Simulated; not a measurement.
**BGeHCl (quartet): correlated methods under varied settings at distance B2–Ge3 = 3.789 Å**

What do other methods and options give for BGeHCl (quartet) at this geometry, and how long do they take?

Program: an electronic-structure code, Gaussian basis. Level of theory: the settings change from run to run. These are calculated values, not measurements.

23 further runs of the same task are left out: 1 for a mislabelled method, 18 that didn't finish, 4 set aside as unsound or not needed.

## 1. The geometry

The geometry derives from a PBE0/def2-TZVP stationary point (not a proven minimum). One bond is set to the value named and the two fragments are kept rigid. No spin-orbit coupling is included. The filled d shell of Ge may be among the frozen orbitals whatever the setting's name suggests; the logs give the count.

4 atoms, charge 0, spin multiplicity 4.

Atoms are counted from 1 here; the program's logs count them from 0.

Bond lengths: Cl1–B2 1.724 Å, Ge3–H4 1.547 Å.

Coordinates:

```xyz
4

Cl    0.00000    0.37245    3.14722
B     0.00000    1.26585    1.67234
Ge    0.00000   -0.37610   -1.74241
H     0.00000    0.42665   -3.06480
```

## 2. CASSCF(7,5)/STO-3G

The input, in.yaml:

```yaml
crystal:
  periodic: [false, false, false]
  atoms:
    - {symbol: Cl, position_ang: [0.000000, 0.372455, 3.147220]}
    - {symbol: B, position_ang: [0.000000, 1.265851, 1.672338]}
    - {symbol: Ge, position_ang: [0.000000, -0.376099, -1.742413]}
    - {symbol: H, position_ang: [0.000000, 0.426654, -3.064797]}
basis:
  gaussian: {orbitals: STO-3G}
magnetization: {spin_polarized: false, initial_magnetization: 3}
correlation: {active_space: {window: {electrons: 7, orbitals: 5}}}
output: {forces: true}
```

The run is started by

```bash
dft run in.yaml --threads 1 --pin off --events-out ev --progress --plain --max-ram 2393MiB
```

The log of the run:

```text
Functional definition: HF
  name "HF"
  cite "Fock, Z. Phys. 61, 126 (1930) doi:10.1007/BF01340294"
  parent pbe
  exchange = exact_x
  correlation = 0
344 factors; integrals over basis functions are off by at most 3.2e-5 eV
mean field evaluation 1: about -68868.1938 eV, gradient 1.7e1 eV
mean field evaluation 2: about -68868.2093 eV, gradient 1.7e1 eV
mean field evaluation 4: about -68865.0769 eV, gradient 1.6e1 eV
mean field evaluation 8: about -68872.9547 eV, gradient 5.8e-2 eV
mean field evaluation 16: about -68872.9773 eV, gradient 7.9e-1 eV
mean field evaluation 32: about -68872.9297 eV, gradient 2.1e-2 eV
mean field evaluation 64: about -68872.9508 eV, gradient 5.5e-1 eV
mean field evaluation 96: about -68872.8994 eV, gradient 3.9e-2 eV
mean field evaluation 128: about -68872.9475 eV, gradient 1.6e-4 eV
mean field evaluation 160: about -68872.9025 eV, gradient 2.1e0 eV
mean field evaluation 192: about -68872.8975 eV, gradient 1.1e-6 eV
mean field -68872.98461799 eV, -2531.0355009254 hartree, gradient 6.8e-7 eV, S^2 3.750000; 18 other end points of the search recorded, 0 dependent functions left out
reference -68872.98461799 eV, -2531.0355009254 hartree; 29, 26 occupied and 4, 7 virtual orbitals, 344 factors
state -68872.98884785 eV, -2531.0356563699 hartree
the calculation of the forces begins
Total energy: -68872.98884785 eV, -2531.0356563699 hartree
Atom 0 at     0.000000     0.372455     3.147220 Å, force     0.000000    -0.788967     1.250898 eV/Å
Atom 1 at     0.000000     1.265851     1.672338 Å, force    -0.000000     0.748781    -1.339811 eV/Å
Atom 2 at     0.000000    -0.376099    -1.742413 Å, force     0.000000     0.846371    -1.192631 eV/Å
Atom 3 at     0.000000     0.426654    -3.064797 Å, force    -0.000000    -0.806185     1.281544 eV/Å
Dipole moment:    -0.000000     0.224990    -0.483947 e Å
```

Wall time 12 s (1 thread of Arm Neoverse V1, shared host).

From the report: 10 determinants; active occupations 2.00, 2.00, 1.00, 1.00, 1.00.

## 3. CCSD(T) on ROHF/6-31G

in.yaml: that of step 2 with these lines changed.

```diff
@@ -8,5 +8,5 @@
 basis:
-  gaussian: {orbitals: STO-3G}
+  gaussian: {orbitals: 6-31G}
 magnetization: {spin_polarized: false, initial_magnetization: 3}
-correlation: {active_space: {window: {electrons: 7, orbitals: 5}}}
+correlation: {method: ccsd_t, electrons: valence}
 output: {forces: true}
```

Same command.

The log of the run (excerpt; [...] marks lines left out):

```text
Functional definition: HF
  name "HF"
  cite "Fock, Z. Phys. 61, 126 (1930) doi:10.1007/BF01340294"
  parent pbe
[...]
548 factors; integrals over basis functions are off by at most 5.8e-4 eV
[...]
mean field -69649.67286466 eV, -2559.5782675322 hartree, gradient 7.3e-6 eV, S^2 3.750000; 16 other end points of the search recorded, 0 dependent functions left out
[...]
determinant -69649.67286466 eV, -2559.5782675322 hartree, with singles and doubles -69657.38853417 eV, -2559.8618131569 hartree
determinant -69649.47386269 eV, -2559.5709543450 hartree, with singles and doubles -69656.69104053 eV, -2559.8361807384 hartree
determinant -69649.46597746 eV, -2559.5706645680 hartree, with singles and doubles -69656.66827955 eV, -2559.8353442879 hartree
determinant -69649.45718749 eV, -2559.5703415426 hartree, with singles and doubles -69656.69912096 eV, -2559.8364776890 hartree
[...]
15 core orbitals not correlated: weight in the atoms' cores, before any rotation towards them, 1.000 or more for the frozen orbitals, at most 0.000 for the correlated occupied ones
reference -69649.67286466 eV, -2559.5782675322 hartree; 14, 11 occupied and 24, 27 virtual orbitals, 548 factors
second order -7.13816586 eV of doubles, -0.01837901 eV of singles
cycle   1  -7.71399051 eV  change    1.7e-3 eV  update   2.7e-3
[...]
cycle  15  -7.71634781 eV  change   -6.0e-7 eV  update   2.1e-6
perturbative correction -0.15521111 eV, -0.0057039031 hartree
[...]
Total energy: -69657.54442358 eV, -2559.8675419871 hartree
Atom 0 at     0.000000     0.372455     3.147220 Å, force     0.000000    -1.111838     1.828012 eV/Å
Atom 1 at     0.000000     1.265851     1.672338 Å, force    -0.000000     1.099660    -1.841923 eV/Å
Atom 2 at     0.000000    -0.376099    -1.742413 Å, force     0.000000    -0.165193     0.337776 eV/Å
Atom 3 at     0.000000     0.426654    -3.064797 Å, force    -0.000000     0.177370    -0.323866 eV/Å
Dipole moment:     0.000000    -0.003142     0.115817 e Å
```

Run time: 32 s. Hardware: 1 thread of Arm Neoverse V1, shared host.

From the report: correlation -7.8716 eV; T1 0.016; largest double amplitude 0.09.

## 4. MP2 on UHF/cc-pVDZ

in.yaml: that of step 3 with these lines changed.

```diff
@@ -8,5 +8,7 @@
 basis:
-  gaussian: {orbitals: 6-31G}
-magnetization: {spin_polarized: false, initial_magnetization: 3}
-correlation: {method: ccsd_t, electrons: valence}
+  gaussian: {orbitals: cc-pVDZ}
+magnetization: {spin_polarized: true, initial_magnetization: 3}
+correlation: {method: mp2, electrons: valence}
+accuracy: high
+scf: {lower_state_search: off}
 output: {forces: true}
```

The command is unchanged.

The log of the run (excerpt; [...] marks lines left out):

```text
Functional definition: HF
  name "HF"
  cite "Fock, Z. Phys. 61, 126 (1930) doi:10.1007/BF01340294"
  parent pbe
[...]
1290 factors; integrals over basis functions are off by at most 4.4e-9 eV
[...]
mean field -69659.95577875 eV, -2559.9561576550 hartree, gradient 5.0e-8 eV, S^2 3.971737; 0 other end points of the search recorded, 0 dependent functions left out
15 core orbitals not correlated: weight in the atoms' cores, before any rotation towards them, 1.000 or more for the frozen orbitals, at most 0.000 for the correlated occupied ones
reference -69659.95577875 eV, -2559.9561576550 hartree; 14, 11 occupied and 35, 38 virtual orbitals, 1290 factors
second order -6.92424913 eV of doubles, -0.00000000 eV of singles
[...]
Total energy: -69666.88002788 eV, -2560.2106191171 hartree
Atom 0 at     0.000000     0.372455     3.147220 Å, force     0.000000    -0.075425     0.081846 eV/Å
Atom 1 at     0.000000     1.265851     1.672338 Å, force     0.000000     0.076817    -0.093554 eV/Å
Atom 2 at     0.000000    -0.376099    -1.742413 Å, force    -0.000000     0.031024    -0.024067 eV/Å
Atom 3 at     0.000000     0.426654    -3.064797 Å, force     0.000000    -0.032416     0.035775 eV/Å
Dipole moment:    -0.000000    -0.143126     0.341398 e Å
Checks for a lower state left out: starts, cluster_reference, orbital_swaps, neighbouring_geometries, increment
```

Wall time 8.5 s (1 thread of Arm Neoverse V1, shared host).

From the report: ⟨S²⟩ of the determinant 3.972 (pure quartet: 3.75).

## 5. HF/6-31G

in.yaml: that of step 4 with these lines changed.

```diff
@@ -8,7 +8,6 @@
 basis:
-  gaussian: {orbitals: cc-pVDZ}
+  gaussian: {orbitals: 6-31G}
 magnetization: {spin_polarized: true, initial_magnetization: 3}
-correlation: {method: mp2, electrons: valence}
+hamiltonian: {xc: hf}
 accuracy: high
-scf: {lower_state_search: off}
-output: {forces: true}
+output: {orbitals: {seedname: orbitals}}
```

Launched as before.

The log of the run (excerpt; [...] marks lines left out):

```text
Functional definition: HF
  name "HF"
  cite "Fock, Z. Phys. 61, 126 (1930) doi:10.1007/BF01340294"
  parent pbe
[...]
944 factors; integrals over basis functions are off by at most 1.4e-8 eV
[...]
mean field -69649.79455304 eV, -2559.5827394978 hartree, gradient 2.8e-8 eV, S^2 4.007503; 6 other end points of the search recorded, 0 dependent functions left out
reference -69649.79455304 eV, -2559.5827394978 hartree; 29, 26 occupied and 24, 27 virtual orbitals, 944 factors
Total energy: -69649.79455304 eV, -2559.5827394978 hartree
```

Run time: 7 s. Hardware: 1 thread of Arm Neoverse V1, shared host.

From the report: ⟨S²⟩ of the determinant 4.008 (pure quartet: 3.75).

## 6. HF/cc-pVDZ

in.yaml: that of step 5 with these lines changed.

```diff
@@ -8,6 +8,5 @@
 basis:
-  gaussian: {orbitals: 6-31G}
-magnetization: {spin_polarized: true, initial_magnetization: 3}
+  gaussian: {orbitals: cc-pVDZ, point_charges: [{charge: -0.50, position_ang: [3.906, -0.863, -0.843]}]}
+magnetization: {spin_polarized: false, initial_magnetization: 3}
 hamiltonian: {xc: hf}
-accuracy: high
-output: {orbitals: {seedname: orbitals}}
+output: {forces: true, orbitals: {seedname: orbitals}}
```

The command is unchanged.

The log of the run (excerpt; [...] marks lines left out):

```text
Functional definition: HF
  name "HF"
  cite "Fock, Z. Phys. 61, 126 (1930) doi:10.1007/BF01340294"
  parent pbe
[...]
700 factors; integrals over basis functions are off by at most 1.2e-3 eV
[...]
mean field -69659.82160885 eV, -2559.9512270022 hartree, gradient 2.1e-5 eV, S^2 3.750000; 2 other end points of the search recorded, 0 dependent functions left out
[...]
reference -69659.82160885 eV, -2559.9512270022 hartree; 29, 26 occupied and 35, 38 virtual orbitals, 700 factors
Total energy: -69659.82160885 eV, -2559.9512270022 hartree
Atom 0 at     0.000000     0.372455     3.147220 Å, force     0.029870    -0.275653     0.360838 eV/Å
Atom 1 at     0.000000     1.265851     1.672338 Å, force    -0.022914     0.338256    -0.273310 eV/Å
Atom 2 at     0.000000    -0.376099    -1.742413 Å, force     0.039062     0.133692    -0.409215 eV/Å
Atom 3 at     0.000000     0.426654    -3.064797 Å, force    -0.036886    -0.185944     0.293942 eV/Å
Dipole moment:     0.121544    -0.152539     0.254078 e Å
```

It took 4.2 s on 1 thread of Arm Neoverse V1, shared host.

## 7. NEVPT2(7,6)/6-31G

The input, in.yaml:

```yaml
crystal:
  periodic: [false, false, false]
  atoms:
    - {symbol: Cl, position_ang: [0.000000, 0.372455, 3.147220]}
    - {symbol: B, position_ang: [0.000000, 1.265851, 1.672338]}
    - {symbol: Ge, position_ang: [0.000000, -0.376099, -1.742413]}
    - {symbol: H, position_ang: [0.000000, 0.426654, -3.064797]}
basis:
  gaussian: {orbitals: 6-31G}
magnetization: {spin_polarized: false, initial_magnetization: 3}
correlation: {method: sc_nevpt2, electrons: outside_noble_gas, active_space: {window: {electrons: 7, orbitals: 6}}}
accuracy: high
output: {forces: true}
```

Same command.

The log of the run (excerpt; [...] marks lines left out):

```text
Functional definition: HF
  name "HF"
  cite "Fock, Z. Phys. 61, 126 (1930) doi:10.1007/BF01340294"
  parent pbe
[...]
944 factors; integrals over basis functions are off by at most 1.4e-8 eV
[...]
mean field -69649.67316728 eV, -2559.5782786533 hartree, gradient 2.2e-8 eV, S^2 3.750000; 15 other end points of the search recorded, 0 dependent functions left out
reference -69649.67316728 eV, -2559.5782786533 hartree; 29, 26 occupied and 24, 27 virtual orbitals, 944 factors
state -69650.21688930 eV, -2559.5982600693 hartree
state -69650.21688930 eV, -2559.5982600693 hartree; corrected -69652.67661652 eV, -2559.6886533771 hartree
state -69650.17731233 eV, -2559.5968056423 hartree
state -69650.17731233 eV, -2559.5968056423 hartree; corrected -69652.75082694 eV, -2559.6913805600 hartree
state -69650.17731233 eV, -2559.5968056423 hartree; corrected -69652.75082694 eV, -2559.6913805600 hartree
state -69649.80401990 eV, -2559.5830873987 hartree
state -69649.80401990 eV, -2559.5830873987 hartree; corrected -69652.09101860 eV, -2559.6671330504 hartree
state -69650.17731233 eV, -2559.5968056423 hartree; corrected -69652.75082694 eV, -2559.6913805600 hartree
[...]
WARN: the results are in doubt because another end's mean lies 0.040 eV lower, and its corrected mean 0.074 eV higher
Total energy: -69652.75082694 eV, -2559.6913805600 hartree
Atom 0 at     0.000000     0.372455     3.147220 Å, force    -0.000000    -0.940274     1.549086 eV/Å
Atom 1 at     0.000000     1.265851     1.672338 Å, force    -0.000000     0.931128    -1.550718 eV/Å
Atom 2 at     0.000000    -0.376099    -1.742413 Å, force    -0.000000    -0.055195     0.146735 eV/Å
Atom 3 at     0.000000     0.426654    -3.064797 Å, force    -0.000000     0.064341    -0.145103 eV/Å
Dipole moment:     0.000000    -0.036468     0.174771 e Å
In doubt: another end's mean lies 0.040 eV lower, and its corrected mean 0.074 eV higher
```

Run time: 55 s. Hardware: 1 thread of Arm Neoverse V1, shared host.

From the report: 55 determinants; active occupations 2.00, 1.92, 1.00, 1.00, 1.00, 0.08. The program marks this result as in doubt; its last lines say why.

## 8. BCCD on UHF/6-31G

The input, in.yaml:

```yaml
crystal:
  periodic: [false, false, false]
  atoms:
    - {symbol: Cl, position_ang: [0.000000, 0.372455, 3.147220]}
    - {symbol: B, position_ang: [0.000000, 1.265851, 1.672338]}
    - {symbol: Ge, position_ang: [0.000000, -0.376099, -1.742413]}
    - {symbol: H, position_ang: [0.000000, 0.426654, -3.064797]}
basis:
  gaussian: {orbitals: 6-31G}
magnetization: {spin_polarized: true, initial_magnetization: 3}
correlation: {method: bccd, electrons: valence}
```

Same command.

The log of the run (excerpt; [...] marks lines left out):

```text
Functional definition: HF
  name "HF"
  cite "Fock, Z. Phys. 61, 126 (1930) doi:10.1007/BF01340294"
  parent pbe
[...]
548 factors; integrals over basis functions are off by at most 5.8e-4 eV
[...]
mean field -69649.79426615 eV, -2559.5827289547 hartree, gradient 5.3e-6 eV, S^2 4.007505; 27 other end points of the search recorded, 0 dependent functions left out
determinant -69649.79426615 eV, -2559.5827289547 hartree, with singles and doubles -69657.37720049 eV, -2559.8613966521 hartree
determinant -69649.53662789 eV, -2559.5732609234 hartree, with singles and doubles -69656.69268548 eV, -2559.8362411894 hartree
determinant -69649.52775247 eV, -2559.5729347576 hartree, with singles and doubles -69656.69908419 eV, -2559.8364763374 hartree
determinant -69649.52659363 eV, -2559.5728921712 hartree, with singles and doubles -69656.66717652 eV, -2559.8353037524 hartree
[...]
determinant -69646.81729373 eV, -2559.4733272364 hartree, with singles and doubles -69654.89152918 eV, -2559.7700499161 hartree
determinant -69646.78390726 eV, -2559.4721003063 hartree, with singles and doubles -69654.41888528 eV, -2559.7526805731 hartree
determinant -69646.76928712 eV, -2559.4715630258 hartree, with singles and doubles -69654.41645707 eV, -2559.7525913381 hartree
determinant -69646.66320387 eV, -2559.4676645382 hartree, with singles and doubles -69654.84945784 eV, -2559.7685038230 hartree
15 core orbitals not correlated: weight in the atoms' cores, before any rotation towards them, 1.000 or more for the frozen orbitals, at most 0.000 for the correlated occupied ones
reference -69649.79426615 eV, -2559.5827289547 hartree; 14, 11 occupied and 24, 27 virtual orbitals, 548 factors
second order -6.93630680 eV of doubles, -0.00000000 eV of singles
cycle   1  -7.60407205 eV  change   -2.1e-2 eV  update   2.5e-2
[...]
cycle  13  -7.56975457 eV  change    1.2e-5 eV  update   2.4e-5
Total energy: -69657.36402072 eV, -2559.8609123044 hartree
```

Run time: 43 s. Hardware: 1 thread of Arm Neoverse V1, shared host.

From the report: ⟨S²⟩ of the determinant 4.008 (pure quartet: 3.75); correlation -7.5698 eV; largest double amplitude 0.10.

## 9. BCCD on ROHF/cc-pVDZ

in.yaml: that of step 8 with these lines changed.

```diff
@@ -8,4 +8,5 @@
 basis:
-  gaussian: {orbitals: 6-31G}
-magnetization: {spin_polarized: true, initial_magnetization: 3}
-correlation: {method: bccd, electrons: valence}
+  gaussian: {orbitals: cc-pVDZ}
+magnetization: {spin_polarized: false, initial_magnetization: 3}
+correlation: {method: bccd, electrons: outside_noble_gas}
+output: {forces: true}
```

Launched as before.

The log of the run (excerpt; [...] marks lines left out):

```text
Functional definition: HF
  name "HF"
  cite "Fock, Z. Phys. 61, 126 (1930) doi:10.1007/BF01340294"
  parent pbe
[...]
700 factors; integrals over basis functions are off by at most 1.2e-3 eV
[...]
mean field -69659.82207348 eV, -2559.9512440770 hartree, gradient 1.5e-6 eV, S^2 3.750000; 16 other end points of the search recorded, 0 dependent functions left out
[...]
determinant -69659.82207348 eV, -2559.9512440770 hartree, with singles and doubles -69667.75074604 eV, -2560.2426174193 hartree
determinant -69659.48373492 eV, -2559.9388103644 hartree, with singles and doubles -69667.01185871 eV, -2560.2154638108 hartree
determinant -69659.47809168 eV, -2559.9386029791 hartree, with singles and doubles -69666.99816099 eV, -2560.2149604288 hartree
determinant -69659.46216862 eV, -2559.9380178175 hartree, with singles and doubles -69667.01143348 eV, -2560.2154481841 hartree
[...]
20 core orbitals not correlated: weight in the atoms' cores, before any rotation towards them, 1.000 or more for the frozen orbitals, at most 0.000 for the correlated occupied ones
reference -69659.82207348 eV, -2559.9512440770 hartree; 9, 6 occupied and 35, 38 virtual orbitals, 700 factors
second order -6.69852352 eV of doubles, -0.02189895 eV of singles
cycle   1  -7.91833672 eV  change    1.0e-2 eV  update   1.1e-2
[...]
cycle  15  -7.91432050 eV  change   -3.8e-7 eV  update   1.3e-6
[...]
Total energy: -69667.73639397 eV, -2560.2420899907 hartree
Atom 0 at     0.000000     0.372455     3.147220 Å, force    -0.000000    -0.243599     0.368703 eV/Å
Atom 1 at     0.000000     1.265851     1.672338 Å, force    -0.000000     0.255360    -0.350100 eV/Å
Atom 2 at     0.000000    -0.376099    -1.742413 Å, force     0.000000    -0.153494     0.240118 eV/Å
Atom 3 at     0.000000     0.426654    -3.064797 Å, force     0.000000     0.141733    -0.258721 eV/Å
Dipole moment:    -0.000000    -0.089138     0.232240 e Å
```

It took 47 s on 1 thread of Arm Neoverse V1, shared host.

From the report: correlation -7.9143 eV; largest double amplitude 0.09.

## 10. The runs in one table

 † marks a result that the program doubts.

```
                             level         correlated  functions  energy (eV)   time
                CASSCF(7,5)/STO-3G                            33  -68872.9888   12 s
             CCSD(T) on ROHF/6-31G            valence         53  -69657.5444   32 s
                MP2 on UHF/cc-pVDZ            valence         64  -69666.8800  8.5 s
                          HF/6-31G                            53  -69649.7946    7 s
HF/cc-pVDZ (beside a point charge)                            64  -69659.8216  4.2 s
               NEVPT2(7,6)/6-31G †  outside noble gas         53  -69652.7508   55 s
                 BCCD on UHF/6-31G            valence         53  -69657.3640   43 s
              BCCD on ROHF/cc-pVDZ  outside noble gas         64  -69667.7364   47 s
```

## 11. Outcome

```
quantity                                      value
    runs                                          8
quickest  HF/cc-pVDZ (beside a point charge), 4.2 s
 slowest                  NEVPT2(7,6)/6-31G †, 55 s
```

Total energies in different bases, with other cores or another treatment of relativity can't be set against each other. NEVPT2(7,6)/6-31G † took 13 times as long as HF/cc-pVDZ (beside a point charge); the jobs differ in more than the method.
